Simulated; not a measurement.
**C₂H₃ClFNOSi: a spread of methods and bases**

How do the results and run time of C₂H₃ClFNOSi respond when the settings are drawn wide?

The runs use an electronic-structure code, Gaussian basis; the settings change from run to run.

### 1 The relaxed structure

An earlier PBE0-D4 in a triple-zeta def2 set relaxation fixed the geometry.

SMILES `C[Si](F)(Cl)N=C=O`, 10 atoms, charge 0, spin multiplicity 1.

Atoms are counted from 1 here; the program's logs count them from 0.

Bond lengths: C1–Si2 1.833 Å, C1–H8 1.092 Å, C1–H9 1.093 Å, C1–H10 1.092 Å, Si2–F3 1.586 Å, Si2–Cl4 2.039 Å, Si2–N5 1.695 Å, N5–C6 1.198 Å, C6–O7 1.160 Å. Angles: Si2–C1–H8 110.6°, Si2–C1–H9 110.0°, Si2–C1–H10 110.4°, H8–C1–H9 108.7°, H8–C1–H10 108.5°, H9–C1–H10 108.6°, C1–Si2–F3 110.2°, C1–Si2–Cl4 111.6°, C1–Si2–N5 111.3°, F3–Si2–Cl4 107.0°, F3–Si2–N5 107.3°, Cl4–Si2–N5 109.2°, Si2–N5–C6 154.7°, N5–C6–O7 177.3°.

### 2 B97M-V/def2-SVPD

This run has charge +1, multiplicity 2, coordinates scaled by 0.96, finite nuclei, high accuracy, the search for lower states set to light.

in.yaml

```yaml
crystal:
  periodic: [false, false, false]
  atoms:
    - {symbol: C, position_ang: [-1.485042, -0.459840, -0.135176]}
    - {symbol: Si, position_ang: [0.140087, -0.312700, 0.524119]}
    - {symbol: F, position_ang: [0.077589, 0.027291, 2.006883]}
    - {symbol: Cl, position_ang: [1.137821, -1.988415, 0.361496]}
    - {symbol: N, position_ang: [0.969203, 0.878746, -0.210948]}
    - {symbol: C, position_ang: [1.911227, 1.375429, -0.644929]}
    - {symbol: O, position_ang: [2.793696, 1.895199, -1.082441]}
    - {symbol: H, position_ang: [-2.018524, -1.210523, 0.364918]}
    - {symbol: H, position_ang: [-1.999946, 0.447492, -0.026890]}
    - {symbol: H, position_ang: [-1.446238, -0.701829, -1.154153]}
basis:
  gaussian: {orbitals: def2-SVPD, nuclear_model: gaussian}
total_charge: 1
magnetization: {spin_polarized: true, initial_magnetization: 1}
hamiltonian: {xc: {name: B97M-V}}
accuracy: high
scf: {lower_state_search: light}
output: {forces: true}
```

Launch:

```sh
dft run in.yaml --threads 2 --pin off --events-out ev --progress --plain --max-ram 32768MiB --backend cpu
```

Log, cut to the lines that bear on the results:

```text
Functional definition: B97M-V
  name "B97M-V"
  cite "Mardirossian & Head-Gordon, J. Chem. Phys. 142, 074111 (2015) doi:10.1063/1.4907719"
  cite "Becke, J. Chem. Phys. 107, 8554 (1997) doi:10.1063/1.475007"
  cite "Vydrov & Van Voorhis, J. Chem. Phys. 133, 244103 (2010) doi:10.1063/1.3521275"
  # Of w^i u^j: cxij and so on, Table III.
[...]
  gx(w, u) = cx00 + cx01*u + cx02*u^2 + (cx10 + cx11*u)*w
  gss(w, u) = css00 + css02*u^2 + css10*w + (css32*w^3 + css42*w^4)*u^2
  gos(w, u) = cos00 + cos01*u + cos03*u^3 + cos10*w + cos32*w^3*u^2
[...]
      + integral(e_c_pw_mod_opposite_spin*gos(b97_w_opposite, b97_u_opposite)) + vv10(b, c)
3498 factors; integrals over basis functions are off by at most 3.5e-9 eV
[...]
mean field -28750.52741126 eV, -1056.5623945563 hartree, gradient 7.4e-8 eV, S^2 0.755071; 8 other end points of the search recorded, 0 dependent functions left out
[...]
reference -28750.52741612 eV, -1056.5623947350 hartree; 35, 34 occupied and 146, 147 virtual orbitals, 3498 factors
Total energy: -28750.52741612 eV, -1056.5623947350 hartree
Atom 0 at    -1.485042    -0.459840    -0.135176 Å, force    -0.390793    -0.422963    -0.565099 eV/Å
Atom 1 at     0.140087    -0.312700     0.524119 Å, force    -1.807004    -1.110568    -0.161774 eV/Å
Atom 2 at     0.077589     0.027291     2.006883 Å, force    -0.032889     0.958182     3.479171 eV/Å
Atom 3 at     1.137821    -1.988415     0.361496 Å, force     1.366888    -2.099966    -0.447163 eV/Å
Atom 4 at     0.969203     0.878746    -0.210948 Å, force    -4.061746    -0.968894     1.400233 eV/Å
Atom 5 at     1.911227     1.375429    -0.644929 Å, force     1.916746     1.013223    -1.035277 eV/Å
Atom 6 at     2.793696     1.895199    -1.082441 Å, force     4.486208     2.629678    -2.147632 eV/Å
Atom 7 at    -2.018524    -1.210523     0.364918 Å, force    -0.823426    -1.366739     0.929720 eV/Å
Atom 8 at    -1.999946     0.447492    -0.026890 Å, force    -0.676842     1.821560     0.343250 eV/Å
Atom 9 at    -1.446238    -0.701829    -1.154153 Å, force     0.022858    -0.453513    -1.795429 eV/Å
Dipole moment:    -0.227773     0.065950    -0.451531 e Å
```

Run time: 3.4 min. Hardware: 2 threads of AMD EPYC 7R13, shared host; peak memory 1.9 GiB.

Largest force 5.626 eV/Å, ⟨S²⟩ 0.755.

### 3 wB97X/cc-pVDZ

Options: high accuracy.

in.yaml

```yaml
crystal:
  periodic: [false, false, false]
  atoms:
    - {symbol: C, position_ang: [-1.546918, -0.479000, -0.140808]}
    - {symbol: Si, position_ang: [0.145923, -0.325730, 0.545957]}
    - {symbol: F, position_ang: [0.080822, 0.028428, 2.090503]}
    - {symbol: Cl, position_ang: [1.185230, -2.071266, 0.376559]}
    - {symbol: N, position_ang: [1.009586, 0.915361, -0.219737]}
    - {symbol: C, position_ang: [1.990861, 1.432739, -0.671801]}
    - {symbol: O, position_ang: [2.910100, 1.974165, -1.127542]}
    - {symbol: H, position_ang: [-2.102629, -1.260961, 0.380123]}
    - {symbol: H, position_ang: [-2.083277, 0.466138, -0.028010]}
    - {symbol: H, position_ang: [-1.506498, -0.731072, -1.202243]}
basis:
  gaussian: {orbitals: cc-pVDZ}
hamiltonian: {xc: {name: wB97X}}
accuracy: high
output: {forces: true}
```

Launched as before.

Log, cut to the lines that bear on the results:

```text
Functional definition: wB97X
  name "wB97X"
  cite "Chai & Head-Gordon, J. Chem. Phys. 128, 084106 (2008) doi:10.1063/1.2834918"
  cite "Becke, J. Chem. Phys. 107, 8554 (1997) doi:10.1063/1.475007"
[...]
  # The coefficients of nought are those of the uniform gas.
[...]
      + exact_x_lr(omega)
[...]
      + integral(e_c_pw_opposite_spin*poly(b97_u_opposite, 1, cos1, cos2, cos3, cos4))
2739 factors; integrals over basis functions are off by at most 3.6e-9 eV
458 factors; integrals over basis functions are off by at most 2.3e-9 eV
[...]
mean field -28779.71653598 eV, -1057.6350751048 hartree, gradient 9.1e-8 eV, S^2 0.000000; 0 other end points of the search recorded, 0 dependent functions left out
[...]
reference -28779.71653312 eV, -1057.6350749998 hartree; 35, 35 occupied and 86, 86 virtual orbitals, 2739 factors
Total energy: -28779.71653312 eV, -1057.6350749998 hartree
Atom 0 at    -1.546918    -0.479000    -0.140808 Å, force     0.023732    -0.024336     0.020533 eV/Å
Atom 1 at     0.145923    -0.325730     0.545957 Å, force    -0.390090    -0.428170    -1.420155 eV/Å
Atom 2 at     0.080822     0.028428     2.090503 Å, force    -0.068078     0.405732     1.912675 eV/Å
Atom 3 at     1.185230    -2.071266     0.376559 Å, force     0.276839    -0.473681    -0.040041 eV/Å
Atom 4 at     1.009586     0.915361    -0.219737 Å, force    -0.376241     0.158895    -0.015057 eV/Å
Atom 5 at     1.990861     1.432739    -0.671801 Å, force     0.261654     0.066094    -0.077006 eV/Å
Atom 6 at     2.910100     1.974165    -1.127542 Å, force     0.523336     0.325819    -0.267331 eV/Å
Atom 7 at    -2.102629    -1.260961     0.380123 Å, force    -0.143761    -0.210988     0.139042 eV/Å
Atom 8 at    -2.083277     0.466138    -0.028010 Å, force    -0.123686     0.247084     0.031719 eV/Å
Atom 9 at    -1.506498    -0.731072    -1.202243 Å, force     0.016297    -0.066449    -0.284380 eV/Å
Dipole moment:    -0.473850    -0.042975    -0.187720 e Å
```

Wall time 27 s (2 threads of AMD EPYC 7R13, shared host); peak memory 0.93 GiB.

Largest force 1.956 eV/Å, dipole 2.46 D.

### 4 B97M-V/def2-TZVPP

This run has charge +1, multiplicity 2, restricted open-shell orbitals, high accuracy.

Changes to in.yaml since step 3:

```diff
@@ -14,4 +14,6 @@
 basis:
-  gaussian: {orbitals: cc-pVDZ}
-hamiltonian: {xc: {name: wB97X}}
+  gaussian: {orbitals: def2-TZVPP}
+total_charge: 1
+magnetization: {spin_polarized: false, initial_magnetization: 1}
+hamiltonian: {xc: {name: B97M-V}}
 accuracy: high
```

Launch:

```sh
dft run in.yaml --threads 2 --pin off --events-out ev --progress --plain --max-ram 32768MiB --backend cuda --devices 0, --max-vram 18GiB
```

Log, cut to the lines that bear on the results:

```text
Functional definition: B97M-V
  name "B97M-V"
  cite "Mardirossian & Head-Gordon, J. Chem. Phys. 142, 074111 (2015) doi:10.1063/1.4907719"
  cite "Becke, J. Chem. Phys. 107, 8554 (1997) doi:10.1063/1.475007"
  cite "Vydrov & Van Voorhis, J. Chem. Phys. 133, 244103 (2010) doi:10.1063/1.3521275"
  # Of w^i u^j: cxij and so on, Table III.
[...]
  gx(w, u) = cx00 + cx01*u + cx02*u^2 + (cx10 + cx11*u)*w
  gss(w, u) = css00 + css02*u^2 + css10*w + (css32*w^3 + css42*w^4)*u^2
  gos(w, u) = cos00 + cos01*u + cos03*u^3 + cos10*w + cos32*w^3*u^2
[...]
      + integral(e_c_pw_mod_opposite_spin*gos(b97_w_opposite, b97_u_opposite)) + vv10(b, c)
4661 factors; integrals over basis functions are off by at most 6.0e-8 eV
[...]
mean field -28768.59100240 eV, -1057.2262192868 hartree, gradient 1.6e-8 eV, S^2 0.750000; 10 other end points of the search recorded, 0 dependent functions left out
[...]
Atom 0 at    -1.546918    -0.479000    -0.140808 Å, force    -0.391147    -0.301313    -0.555836 eV/Å
Atom 1 at     0.145923    -0.325730     0.545957 Å, force    -1.099041    -0.458276     1.793226 eV/Å
Atom 2 at     0.080822     0.028428     2.090503 Å, force     0.218452    -0.045583    -0.986953 eV/Å
Atom 3 at     1.185230    -2.071266     0.376559 Å, force     0.088100     0.147950    -0.191537 eV/Å
Atom 4 at     1.009586     0.915361    -0.219737 Å, force    -0.255144     0.051229     0.153132 eV/Å
Atom 5 at     1.990861     1.432739    -0.671801 Å, force     1.619758     0.801940    -0.881458 eV/Å
Atom 6 at     2.910100     1.974165    -1.127542 Å, force    -0.714155    -0.352301     0.377335 eV/Å
Atom 7 at    -2.102629    -1.260961     0.380123 Å, force     0.245968     0.097637    -0.014143 eV/Å
Atom 8 at    -2.083277     0.466138    -0.028010 Å, force     0.292736     0.040729     0.123016 eV/Å
Atom 9 at    -1.506498    -0.731072    -1.202243 Å, force    -0.005526     0.017988     0.183218 eV/Å
Dipole moment:    -0.227444     0.085271    -0.474437 e Å
```

Run time: 67 s. Hardware: 1 × H100 (card shared with other runs) with 2 threads of AMD EPYC 7R13, shared host; peak host memory 1.9 GiB.

Largest force 2.153 eV/Å.

### 5 PBEsol/def2-mTZVP

Options: atoms shaken by 0.03 Å, D4 dispersion.

in.yaml

```yaml
crystal:
  periodic: [false, false, false]
  atoms:
    - {symbol: C, position_ang: [-1.560140, -0.456406, -0.107948]}
    - {symbol: Si, position_ang: [0.145190, -0.297735, 0.560654]}
    - {symbol: F, position_ang: [0.130163, 0.099153, 2.110540]}
    - {symbol: Cl, position_ang: [1.170641, -2.080290, 0.326264]}
    - {symbol: N, position_ang: [1.024497, 0.918925, -0.243211]}
    - {symbol: C, position_ang: [1.989815, 1.419401, -0.693685]}
    - {symbol: O, position_ang: [2.875471, 2.005381, -1.099990]}
    - {symbol: H, position_ang: [-2.109893, -1.225809, 0.409559]}
    - {symbol: H, position_ang: [-2.085905, 0.484138, -0.040005]}
    - {symbol: H, position_ang: [-1.486635, -0.731679, -1.175581]}
basis:
  gaussian: {orbitals: def2-mTZVP}
hamiltonian: {xc: {name: PBEsol}, dispersion: d4}
```

Launch:

```sh
dft run in.yaml --threads 2 --pin off --events-out ev --progress --plain --max-ram 32768MiB --backend cpu
```

Log:

```text
Functional definition: PBEsol
  name "PBEsol"
  cite "Perdew et al., Phys. Rev. Lett. 100, 136406 (2008) doi:10.1103/PhysRevLett.100.136406"
  cite "Perdew, Burke & Ernzerhof, Phys. Rev. Lett. 77, 3865 (1996) doi:10.1103/PhysRevLett.77.3865"
  parent pbesol
  exchange = pbesol_x
  correlation = pbesol_c
1376 factors; their error is unknown
mean field evaluation 1: about -28689.2403 eV, gradient 9.1e1 eV
mean field evaluation 2: about -28666.6227 eV, gradient 1.3e2 eV
mean field evaluation 4: about -28704.2706 eV, gradient 1.7e1 eV
mean field evaluation 8: about -28704.8625 eV, gradient 3.2e-1 eV
mean field evaluation 16: about -28704.8268 eV, gradient 1.7e-3 eV
mean field -28704.82678377 eV, -1054.8829274732 hartree, gradient 3.0e-5 eV, S^2 0.000000; 0 other end points of the search recorded, 0 dependent functions left out
reference -28704.82682653 eV, -1054.8829290445 hartree; 35, 35 occupied and 118, 118 virtual orbitals, 1376 factors
Total energy: -28704.92456022 eV, -1054.8865206912 hartree
```

Run time: 2.4 s. Hardware: 2 threads of AMD EPYC 7R13, shared host.

(Part 1 of 2 ends here.)
